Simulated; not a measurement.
Debugging a relaxation of cell and ions of HgTe, space group Cmcm (unnamed code through its Python package).

The script reads `POSCAR`:
```text
HgTe
1.0
   2.99251800   -3.46692900    0.00000000
   2.99251800    3.46692900    0.00000000
   0.00000000    0.00000000    5.79815700
Hg Te
2 2
Direct
   0.34305000    0.65695000    0.75000000
   0.65695000    0.34305000    0.25000000
   0.78480900    0.21519100    0.75000000
   0.21519100    0.78480900    0.25000000
```

The script, `hgte.py`:
```python
"""Relax cell and ions of HgTe."""

import json
import logging
import sys

import dft as az
from ase import Atoms
from ase.io import read
from ase.neighborlist import neighbor_list
import matplotlib.pyplot as plt
import numpy as np

logging.basicConfig(stream=sys.stdout, format="%(levelname)s %(message)s")
logger = logging.getLogger("hgte")
logger.setLevel(logging.INFO)

def edges_and_angles(cell):
    cell = np.asarray(cell)
    a, b, c = np.linalg.norm(cell, axis=1)
    cosines = cell[1] @ cell[2] / (b * c), cell[0] @ cell[2] / (a * c), cell[0] @ cell[1] / (a * b)
    return (a, b, c, *np.degrees(np.arccos(cosines)))


def main() -> None:
    atoms = read("POSCAR", format="vasp")
    cell = az.Crystal.from_ase(atoms)

    # shape and ions at fixed volume
    calc = (
        cell.calculation()
        .functional(az.Functional.R2SCAN)
        .basis(500)
        .kpoints(6, 6, 4)
        .occupations("Fixed")
        .relax(force_tolerance=0.03, max_steps=60, fix_cell=["volume"])
    )
    res = calc.run(threads=1, pin="off", events_out="stream.ndjson")
    with open("stream.ndjson") as stream:
        events = [json.loads(line) for line in stream]
    steps = [e["data"] for e in events if e["event"] == "relax_step"]
    summary = res.report
    for s in steps:
        flag = "" if s["accepted"] else "  (rejected)"
        logger.info("step %2d  E = %.5f eV  largest force component = %.4f eV/A%s" % (s["step"], s["lagrangian_ev"], s["allowed_force_max_ev_ang"], flag))

    first, last = steps[0], steps[-1]
    symbols = [site.symbol for site in res.lattice.sites]
    logger.info(f"energy gained {first['lagrangian_ev'] - last['lagrangian_ev']:.4f} eV in {len(steps) - 1} steps")
    for label, vectors in (("before", first["cell_ang"]), ("after", res.lattice.cell_ang)):
        print(label, "a b c (A) {:.4f} {:.4f} {:.4f}  angles {:.2f} {:.2f} {:.2f}".format(*edges_and_angles(vectors)), f" V = {abs(np.linalg.det(vectors)):.3f} A^3")
    print("final stress xx yy zz (GPa, compression positive):", np.round(np.diag(summary["stress_gpa"]), 3) + 0.0)

    fig, (top, bottom) = plt.subplots(2, 1, sharex=True, figsize=(4.5, 4))
    top.plot([s["lagrangian_ev"] - last["lagrangian_ev"] for s in steps], "o-")
    top.set_ylabel("E - E(final) (eV)")
    bottom.semilogy([max(s["allowed_force_max_ev_ang"], 1e-6) for s in steps], "s-")
    bottom.set(xlabel="step", ylabel="largest force (eV/A)")
    fig.tight_layout()
    fig.savefig("relax.png", dpi=100)

    final = Atoms(symbols, positions=last["positions_ang"], cell=res.lattice.cell_ang, pbc=True)
    i, j, d = neighbor_list("ijd", final, 4.5)
    logger.info("neighbours within 1.15 times the shortest distance of each atom (A)")
    for atom in range(len(final)):
        near = [m for m in np.argsort(d) if i[m] == atom]
        shell = [m for m in near if d[m] < 1.15 * d[near[0]]]
        print(f"{symbols[atom]}{atom} ({len(shell)}):", ", ".join(f"{symbols[j[m]]} {d[m]:.3f}" for m in shell))

    energy = summary["free_energy_ev"]
    logger.info("F of the HgTe cell: {:.6f} eV = {:.6f} Ry = {:.6f} Ha".format(energy, energy / 13.605693, energy / 27.211386))
    logger.info("Fermi level {:.4f} eV, {} k-points, {} symmetry operations".format(summary["fermi_energy_ev"], summary["n_kpoints"], summary["n_symmetry_ops"]))


if __name__ == "__main__":
    main()
```

```console
$ python hgte.py
RunWarning: iter 1: σ=0 fill of 36 bands saw a band overlap (occupied 10.3379 eV > unoccupied 8.3287 eV) — on an unconverged iterate often a transient of an unconverged empty band; one that stands at the close is told there (band_overlap_at_count); if the run [...]
RunWarning: the bands overlap at the fill by count (36 filled at each k-point of a channel): the highest filled level, 10.355820 eV at k-index 17, stands 1.6183 eV over the lowest empty one, 8.737566 eV at k-index 36, so that a fill of the lowest levels lies [...]
INFO step  1  E = -41645.19173 eV  largest force component = 0.1553 eV/A
INFO step  2  E = -41645.20789 eV  largest force component = 0.0819 eV/A
INFO step  3  E = -41645.21263 eV  largest force component = 0.0346 eV/A
INFO step  4  E = -41645.21629 eV  largest force component = 0.0073 eV/A
INFO step  5  E = -41645.22204 eV  largest force component = 0.0202 eV/A
INFO step  6  E = -41645.22168 eV  largest force component = 0.0290 eV/A  (rejected)
INFO step  7  E = -41645.22427 eV  largest force component = 0.0067 eV/A
INFO step  8  E = -41645.22430 eV  largest force component = 0.0062 eV/A
INFO step  9  E = -41645.22418 eV  largest force component = 0.0211 eV/A  (rejected)
INFO step 10  E = -41645.22434 eV  largest force component = 0.0018 eV/A
INFO step 11  E = -41645.22477 eV  largest force component = 0.0019 eV/A
INFO energy gained 0.0330 eV in 10 steps
before a b c (A) 4.5798 4.5798 5.7982  angles 90.00 90.00 98.40  V = 120.310 A^3
after a b c (A) 4.5263 4.5263 6.0062  angles 90.00 90.00 102.12  V = 120.310 A^3
final stress xx yy zz (GPa, compression positive): [0.965 1.008 1.008]
INFO neighbours within 1.15 times the shortest distance of each atom (A)
Hg0 (5): Te 2.870, Te 2.918, Te 2.918, Te 3.152, Te 3.152
Hg1 (5): Te 2.870, Te 2.918, Te 2.918, Te 3.152, Te 3.152
Te2 (5): Hg 2.870, Hg 2.918, Hg 2.918, Hg 3.152, Hg 3.152
Te3 (5): Hg 2.870, Hg 2.918, Hg 2.918, Hg 3.152, Hg 3.152
INFO F of the HgTe cell: -41645.224772 eV = -3060.867592 Ry = -1530.433796 Ha
INFO Fermi level 10.3558 eV, 39 k-points, 8 symmetry operations
```
(Warnings from the package without file and line, shortened, repeats left out.)

No error stopped it. What is wrong with the input all the same?

The fault: fixed occupations, though the bands overlap at this level of theory. The correction:

```diff
--- before
+++ after
@@ -34,3 +34,3 @@
         .kpoints(6, 6, 4)
-        .occupations("Fixed")
+        .occupations("fermi_dirac", width=0.1)
         .relax(force_tolerance=0.03, max_steps=60, fix_cell=["volume"])
```

With that change:

Output of `python hgte.py`:
```text
INFO step  1  E = -41645.44494 eV  largest force component = 0.1387 eV/A
INFO step  2  E = -41645.46099 eV  largest force component = 0.0171 eV/A
INFO step  3  E = -41645.46636 eV  largest force component = 0.0165 eV/A
INFO step  4  E = -41645.46861 eV  largest force component = 0.0060 eV/A
INFO step  5  E = -41645.46869 eV  largest force component = 0.0061 eV/A
INFO energy gained 0.0238 eV in 4 steps
before a b c (A) 4.5798 4.5798 5.7982  angles 90.00 90.00 98.40  V = 120.310 A^3
after a b c (A) 4.5524 4.5524 5.8971  angles 90.00 90.00 100.12  V = 120.310 A^3
final stress xx yy zz (GPa, compression positive): [-0.208 -0.214 -0.194]
INFO neighbours within 1.15 times the shortest distance of each atom (A)
Hg0 (5): Te 2.963, Te 2.963, Te 3.005, Te 3.018, Te 3.018
Hg1 (5): Te 2.963, Te 2.963, Te 3.005, Te 3.018, Te 3.018
Te2 (5): Hg 2.963, Hg 2.963, Hg 3.005, Hg 3.018, Hg 3.018
Te3 (5): Hg 2.963, Hg 2.963, Hg 3.005, Hg 3.018, Hg 3.018
INFO F of the HgTe cell: -41645.468693 eV = -3060.885520 Ry = -1530.442760 Ha
INFO Fermi level 10.0018 eV, 39 k-points, 8 symmetry operations
```

What to keep in mind:
- Total energies depend on the potentials; only differences at equal settings carry meaning. A total without «per atom» is that of the cell as typed.
- Part of the cell is held or a pressure is applied, so the end point needn't be the zero-pressure lattice.
- The mesh is modest for a metal, so energies can be off by several to tens of meV an atom and pressures by half a GPa or more; differences at equal mesh fare better.
- Only differences from the Fermi energy are physical; the zero of the scale is a convention.
- Energies along a relaxation are free energies. 
- Edges and angles are those of the cell as typed, here a primitive one, not of the conventional cell.
- Spin-orbit coupling, which matters for elements this heavy, is left out.
- The structure comes from a database of computed cells and needn't be a stable or known phase.
- It ran for 120 s on 1 thread of Arm Neoverse V2, with other jobs on the host, peak memory 0.89 GiB.
